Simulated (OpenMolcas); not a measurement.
# CH6Ge (SMILES [CH3][GeH3]) at PBE50/ANO-RCC-VTZP (DKH2, RICD fitting)

What is the vertical electron affinity of CH6Ge at PBE50/ANO-RCC-VTZP (DKH2, RICD fitting)? 

Program for the calculation: OpenMolcas 26.06.

**What was measured.**

NIST CCCBDB quotes, for the gas: dipole moment 0.64 D.

The runs below are set against these values where they give the same quantity.

**1. The structure to begin with**

The species is CH6Ge (8 atoms), meant as a singlet with charge 0. SMILES: `[CH3][GeH3]`. The shape is that of a PBE0-D4/def2-TZVP optimisation.

Bond lengths: C1–Ge2 1.953 Å, C1–H3 1.090 Å, C1–H4 1.090 Å, C1–H5 1.091 Å, Ge2–H6 1.539 Å, Ge2–H7 1.539 Å, Ge2–H8 1.539 Å. Some angles: C1–Ge2–H6 110.4°, C1–Ge2–H7 110.4°, C1–Ge2–H8 110.4°, Ge2–C1–H3 110.3°, Ge2–C1–H4 110.3°, Ge2–C1–H5 110.3°, H6–Ge2–H7 108.5°, H6–Ge2–H8 108.5°, H7–Ge2–H8 108.5°, H3–C1–H4 108.6°.

**2. Energy and forces at PBE50/ANO-RCC-VTZP (DKH2, RICD fitting)**

File job.input:

```
&gateway
  coord
  8
  bohr
  C     -0.58751585     0.35961488    -1.83567996
  Ge     0.56105969    -0.34374118     1.60003111
  H     -2.60801102     0.76382730    -1.84531756
  H      0.41347208     1.98836983    -2.60479849
  H     -0.23545988    -1.26498267    -3.05379742
  H      0.05801459     1.94301640     3.32610695
  H      3.41492408    -0.90631265     1.62081810
  H     -0.84225093    -2.64788425     2.68737952
  basis = ANO-RCC-VTZP
  group = NoSym
  ricd

&seward

&scf
  ksdft = HYB_GGA_XC_PBE50
  prorbitals = 1 1

&alaska
```

Command:

```bash
$ export MOLCAS_MEM=1860
$ pymolcas job.input > job.log
```

Log:

```text
--- Start Module: gateway ---
[...]
--- Stop Module: gateway /rc=_RC_ALL_IS_WELL_ ---
[...]
      Basis functions          157
[...]
--- Start Module: scf ---
[...]
       Convergence after  11 Iterations
[...]
::    Total KS-DFT energy                           -2140.2181203067
[...]
      Total spin, S                                     0.0000000000
[...]
      Total electronic charge=   44.000000
      Total            charge=   -0.000000
[...]
      Dipole Moment (debye):
      Origin of the operator (angstrom)=    0.1992   -0.1221    0.5546
                   X= -2.1706E-01               Y=  1.3268E-01               Z= -6.4899E-01           Total=  6.9707E-01
      Quadrupole Moment (debye*angstrom):
[...]
--- Stop Module: scf /rc=_RC_ALL_IS_WELL_ ---
[...]
--- Start Module: alaska ---
[...]
 *              Molecular gradients               *
 **************************************************
  Irreducible representation: a
 ------------------------------------------------------------------------------------------
                              X                       Y                       Z
 ------------------------------------------------------------------------------------------
  C1               -1.17124579078087E-04    1.08310581256710E-04   -1.93331251086448E-04
  GE2               4.79662027195182E-05   -6.51560524578265E-05    1.83614411495725E-04
  H3               -4.62945592625363E-03    9.62701870646399E-04   -2.98486794353847E-04
  H4                2.17829591311203E-03    3.74293219858757E-03   -2.02129975228971E-03
  H5                7.03678312139910E-04   -3.66891855478801E-03   -3.05841332796808E-03
  H6               -9.72138883001294E-04    4.38533356701853E-03    3.29841616375592E-03
  H7                5.46603978601823E-03   -1.07299625361956E-03    1.75852834418122E-05
  H8               -2.67726082575770E-03   -4.39220735658807E-03    2.07191526699635E-03
[...]
--- Stop Module: alaska /rc=_RC_ALL_IS_WELL_ ---
[...]
```

Wall time 58 s (1 thread of Arm Neoverse V1, shared host); peak memory 0.42 GiB.

**3. The doublet anion, same level**

File job.inp:

```
* CH6Ge Kohn-Sham DFT

&GATEWAY
  COORD
  8
  bohr
  C     -0.58751585     0.35961488    -1.83567996
  Ge     0.56105969    -0.34374118     1.60003111
  H     -2.60801102     0.76382730    -1.84531756
  H      0.41347208     1.98836983    -2.60479849
  H     -0.23545988    -1.26498267    -3.05379742
  H      0.05801459     1.94301640     3.32610695
  H      3.41492408    -0.90631265     1.62081810
  H     -0.84225093    -2.64788425     2.68737952
  BASIS = ANO-RCC-VTZP
  GROUP = NoSym
  RICD

&SEWARD

&SCF
  UHF
  CHARGE = -1
  SPIN = 2
  KSDFT = HYB_GGA_XC_PBE50
  PRORBITALS = 1 1

&ALASKA
```

Command:

```bash
$ export MOLCAS_MEM=1860
$ pymolcas job.inp > job.log
```

Log:

```text
--- Start Module: gateway ---
[...]
--- Stop Module: gateway /rc=_RC_ALL_IS_WELL_ ---
[...]
      Basis functions          157
[...]
--- Start Module: scf ---
[...]
       Convergence after  19 Iterations
[...]
::    Total KS-DFT energy                           -2140.1811224513
[...]
      Total spin, S                                     0.5001630136
[...]
      Total electronic charge=   45.000000
      Total            charge=   -1.000000
[...]
      Dipole Moment (debye):
      Origin of the operator (angstrom)=    0.1992   -0.1221    0.5546
                   X=  2.3974E+00               Y= -1.3789E+00               Z=  7.0130E+00           Total=  7.5387E+00
      Center of Charge (angstrom)
[...]
--- Stop Module: scf /rc=_RC_ALL_IS_WELL_ ---
[...]
--- Start Module: alaska ---
[...]
 *              Molecular gradients               *
 **************************************************
  Irreducible representation: a
 ------------------------------------------------------------------------------------------
                              X                       Y                       Z
 ------------------------------------------------------------------------------------------
  C1               -6.32817763550619E-04    4.38665821050233E-04   -1.76528786015773E-03
  GE2               2.18706311841332E-03   -1.26485688068634E-03    6.38583412348837E-03
  H3               -3.84829618087723E-03    8.14054096299643E-04   -3.21846752288302E-04
  H4                1.75824594864404E-03    3.10608692047554E-03   -1.71925458584266E-03
  H5                5.76562959399438E-04   -3.03497975382561E-03   -2.60558824851076E-03
  H6               -9.18381632424081E-04    2.71961048539726E-03    8.73081364740180E-04
  H7                2.80136699106315E-03   -4.18423457694939E-04   -1.01832651183587E-03
  H8               -1.92374344058166E-03   -2.36015723095218E-03    1.71388470363798E-04
[...]
--- Stop Module: alaska /rc=_RC_ALL_IS_WELL_ ---
[...]
```

It took 1.8 min on 1 thread of Arm Neoverse V1, shared host; peak memory 0.42 GiB.

**4. Outcome**

Level: PBE50/ANO-RCC-VTZP (DKH2, RICD fitting).

| quantity | value |
| --- | --- |
| singlet CH6Ge: total energy | -2140.21812 Eh |
| singlet CH6Ge: dipole moment | 0.70 D |
| singlet CH6Ge: HOMO energy | -10.19 eV |
| singlet CH6Ge: LUMO energy | 0.49 eV |
| singlet CH6Ge: HOMO–LUMO gap | 10.68 eV |
| singlet CH6Ge: largest force on an atom | 0.287 eV/Å |
| doublet anion: total energy | -2140.18112 Eh |
| doublet anion: HOMO energy (highest over α and β) | 1.63 eV |
| doublet anion: LUMO energy (lowest over α and β) | 3.41 eV |
| doublet anion: ⟨S²⟩ | 0.750 |
| doublet anion: largest force on an atom | 0.353 eV/Å |
| vertical electron affinity (to the doublet anion) | -1.007 eV |

In words: The anion lies 1.01 eV (23 kcal/mol) above the neutral: the electron isn't bound at this level, and such a value depends on the basis. Without diffuse functions anions come out too high. The largest force (singlet CH6Ge) is 0.29 eV/Å: the shape isn't a stationary point for this species at this level. Mulliken charges (singlet CH6Ge) run from -0.81 on C1 to +0.98 on Ge2; they depend strongly on the basis. At PBE50/ANO-RCC-VTZP: Experiment gives 0.64 D for the dipole moment (NIST CCCBDB), so the computed value is 0.06 D (9 %) too high. Mulliken charges (doublet anion) run from -0.35 on H8 to +1.11 on Ge2. The HOMO (doublet anion) lies at positive energy, 1.63 eV; only total energies tell whether the electron is bound.
